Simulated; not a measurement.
# C3H12BNO: single points with varied inputs, part 2 of 2

Gaussian basis; the settings change from run to run. The steps go on from the part before.

## 9. wPBEh/aug-cc-pVTZ

Input file in.yaml:

```yaml
crystal:
  periodic: [false, false, false]
  atoms:
    - {symbol: C, position_ang: [1.664080, -0.642943, 1.259760]}
    - {symbol: O, position_ang: [0.950609, 0.464269, 0.810443]}
    - {symbol: B, position_ang: [-0.074680, 0.303795, -0.189584]}
    - {symbol: C, position_ang: [0.093523, -0.909813, -1.237484]}
    - {symbol: C, position_ang: [-0.461322, 1.725378, -0.829603]}
    - {symbol: N, position_ang: [-1.458014, -0.120743, 0.747035]}
    - {symbol: H, position_ang: [2.365098, -0.317635, 2.033545]}
    - {symbol: H, position_ang: [2.239870, -1.125649, 0.459476]}
    - {symbol: H, position_ang: [1.022132, -1.421234, 1.709888]}
    - {symbol: H, position_ang: [0.991647, -0.755963, -1.844831]}
    - {symbol: H, position_ang: [-0.744884, -0.964838, -1.941210]}
    - {symbol: H, position_ang: [0.195351, -1.901345, -0.778978]}
    - {symbol: H, position_ang: [-0.597128, 2.503346, -0.068492]}
    - {symbol: H, position_ang: [-1.367019, 1.697938, -1.447523]}
    - {symbol: H, position_ang: [0.348603, 2.068630, -1.480341]}
    - {symbol: H, position_ang: [-2.292841, -0.206219, 0.177480]}
    - {symbol: H, position_ang: [-1.601476, 0.611477, 1.435141]}
    - {symbol: H, position_ang: [-1.310949, -0.997252, 1.237078]}
basis:
  gaussian: {orbitals: aug-cc-pVTZ}
hamiltonian: {xc: {name: wPBEh}}
output: {forces: true}
```

The run is started by

```console
$ dft run in.yaml --threads 4 --pin off --events-out ev --progress --plain --max-ram 11315MiB
```

Output, cut to the lines that bear on the results:

```text
Functional definition: wPBEh
  name "wPBEh"
  cite "Heyd, Scuseria & Ernzerhof, J. Chem. Phys. 118, 8207 (2003) doi:10.1063/1.1564060"
  cite "Krukau, Vydrov, Izmaylov & Scuseria, J. Chem. Phys. 125, 224106 (2006) doi:10.1063/1.2404663"
  cite "Heyd & Scuseria, J. Chem. Phys. 120, 7274 (2004) doi:10.1063/1.1668634"
  cite "Ernzerhof & Perdew, J. Chem. Phys. 109, 3313 (1998) doi:10.1063/1.476928"
  cite "Perdew, Burke & Ernzerhof, Phys. Rev. Lett. 77, 3865 (1996) doi:10.1103/PhysRevLett.77.3865"
  parent pbe
[...]
2018 factors; their error is unknown
204 factors; integrals over basis functions are off by at most 8.3e-7 eV
[...]
mean field -7516.54376704 eV, -276.2278885423 hartree, gradient 2.7e-5 eV, S^2 0.000000; 0 other end points of the search recorded, 0 dependent functions left out
[...]
Atom 8 at     1.022132    -1.421234     1.709888 Å, force     0.022012     0.023752    -0.013331 eV/Å
Atom 9 at     0.991647    -0.755963    -1.844831 Å, force    -0.024439    -0.008822     0.012289 eV/Å
Atom 10 at    -0.744884    -0.964838    -1.941210 Å, force     0.023495    -0.002108     0.018505 eV/Å
Atom 11 at     0.195351    -1.901345    -0.778978 Å, force    -0.003780     0.025853    -0.014991 eV/Å
Atom 12 at    -0.597128     2.503346    -0.068492 Å, force     0.002643    -0.016875    -0.021293 eV/Å
Atom 13 at    -1.367019     1.697938    -1.447523 Å, force     0.024853     0.003965     0.017333 eV/Å
Atom 14 at     0.348603     2.068630    -1.480341 Å, force    -0.022236    -0.001757     0.015899 eV/Å
Atom 15 at    -2.292841    -0.206219     0.177480 Å, force     0.031901     0.002042     0.037429 eV/Å
Atom 16 at    -1.601476     0.611477     1.435141 Å, force    -0.003227    -0.041076    -0.025293 eV/Å
Atom 17 at    -1.310949    -0.997252     1.237078 Å, force    -0.020911     0.040595    -0.017269 eV/Å
Dipole moment:    -0.746564    -0.394379     0.421744 e Å
```

Wall time 9.5 s (4 threads of AMD EPYC 9R45, shared host); peak memory 4 GiB.

Largest force 0.108 eV/Å, dipole 4.53 D.

## 10. HSE06/def2-TZVPD

Set apart from the defaults: a grid of angular degree 23, D3(BJ) with three-body dispersion.

in.yaml: that of step 9 with these lines changed.

```diff
@@ -22,4 +22,4 @@
 basis:
-  gaussian: {orbitals: aug-cc-pVTZ}
-hamiltonian: {xc: {name: wPBEh}}
+  gaussian: {orbitals: def2-TZVPD, final_grid: {core_spheres: 8, valence_spheres: 7, degree: 23}}
+hamiltonian: {xc: {name: HSE06}, dispersion: d3bjatm}
 output: {forces: true}
```

Launched as before.

Output, cut to the lines that bear on the results:

```text
Functional definition: HSE06
  name "HSE06"
  cite "Heyd, Scuseria & Ernzerhof, J. Chem. Phys. 118, 8207 (2003) doi:10.1063/1.1564060"
  cite "Krukau, Vydrov, Izmaylov & Scuseria, J. Chem. Phys. 125, 224106 (2006) doi:10.1063/1.2404663"
  cite "Heyd & Scuseria, J. Chem. Phys. 120, 7274 (2004) doi:10.1063/1.1668634"
  cite "Ernzerhof & Perdew, J. Chem. Phys. 109, 3313 (1998) doi:10.1063/1.476928"
  cite "Perdew, Burke & Ernzerhof, Phys. Rev. Lett. 77, 3865 (1996) doi:10.1103/PhysRevLett.77.3865"
  parent pbe
[...]
  # The whole range is PBE's own exchange, as in plane waves. The composition of these papers is wPBEh.
[...]
1662 factors; their error is unknown
258 factors; integrals over basis functions are off by at most 2.1e-7 eV
[...]
Atom 8 at     1.022132    -1.421234     1.709888 Å, force     0.000191     0.006087     0.001121 eV/Å
Atom 9 at     0.991647    -0.755963    -1.844831 Å, force     0.006195    -0.001796    -0.006956 eV/Å
Atom 10 at    -0.744884    -0.964838    -1.941210 Å, force    -0.006359    -0.000742    -0.000710 eV/Å
Atom 11 at     0.195351    -1.901345    -0.778978 Å, force    -0.008873     0.001918     0.006337 eV/Å
Atom 12 at    -0.597128     2.503346    -0.068492 Å, force     0.002018    -0.006232     0.011960 eV/Å
Atom 13 at    -1.367019     1.697938    -1.447523 Å, force    -0.003282    -0.001174    -0.002942 eV/Å
Atom 14 at     0.348603     2.068630    -1.480341 Å, force     0.006177     0.005054    -0.004262 eV/Å
Atom 15 at    -2.292841    -0.206219     0.177480 Å, force    -0.007654    -0.004240    -0.008698 eV/Å
Atom 16 at    -1.601476     0.611477     1.435141 Å, force    -0.002788     0.005601     0.014952 eV/Å
Atom 17 at    -1.310949    -0.997252     1.237078 Å, force    -0.001300    -0.009964     0.007636 eV/Å
Dipole moment:    -0.748256    -0.394484     0.423338 e Å
```

It took 3.1 s on 4 threads of AMD EPYC 9R45, shared host; peak memory 1.4 GiB.

Largest force 0.031 eV/Å, dipole 4.54 D.

## 11. The runs in one table

```csv
level,charge,multiplicity,geometry,functions,energy (eV),time
B2GP-PLYP/aug-pcseg-2,-1,2,shaken,552,-7507.151,79 s
r2SCANh/cc-pVTZ-DK,0,1,relaxed,348,-7523.873,20 s
CAM-B3LYP/def2-TZVPD,-1,2,relaxed,333,-7520.754,27 s
PBE-QIDH/aug-cc-pVDZ,0,1,relaxed,246,-7511.445,1.9 s
SPW92/6-31G*,0,1,relaxed,114,-7455.119,2.1 s
PBEsol/x2c-TZVPPall,1,2,relaxed,354,-7479.217,27 s
HF/pcseg-2,0,3,shaken,348,-7469.132,35 s
wPBEh/aug-cc-pVTZ,0,1,relaxed,552,-7516.544,9.5 s
HSE06/def2-TZVPD,0,1,relaxed,333,-7515.719,3.1 s
```

## 12. Summary of results

What follows sums up all 2 parts.

| quantity | value |
| --- | --- |
| runs | 9 |
| quickest | PBE-QIDH/aug-cc-pVDZ, 1.9 s |
| slowest | B2GP-PLYP/aug-pcseg-2, 79 s |
| spread of total energies, same state and geometry | 68.8 eV |
| dipole, same state and geometry | 4.53 to 4.69 D |

**Reading.** B2GP-PLYP/aug-pcseg-2 took 42 times as long as PBE-QIDH/aug-cc-pVDZ. The jobs differ in tasks and options as well as level. Total energies at one charge and spin differ by 69 eV between levels, so only differences within one level mean anything. At the PBE0-D4/def2-TZVP geometry and in the same state, the sound runs without point charges leave forces up to 0.88 eV/Å (SPW92/6-31G*). At that geometry and state the dipole changes by 3 % between the lowest and highest value.
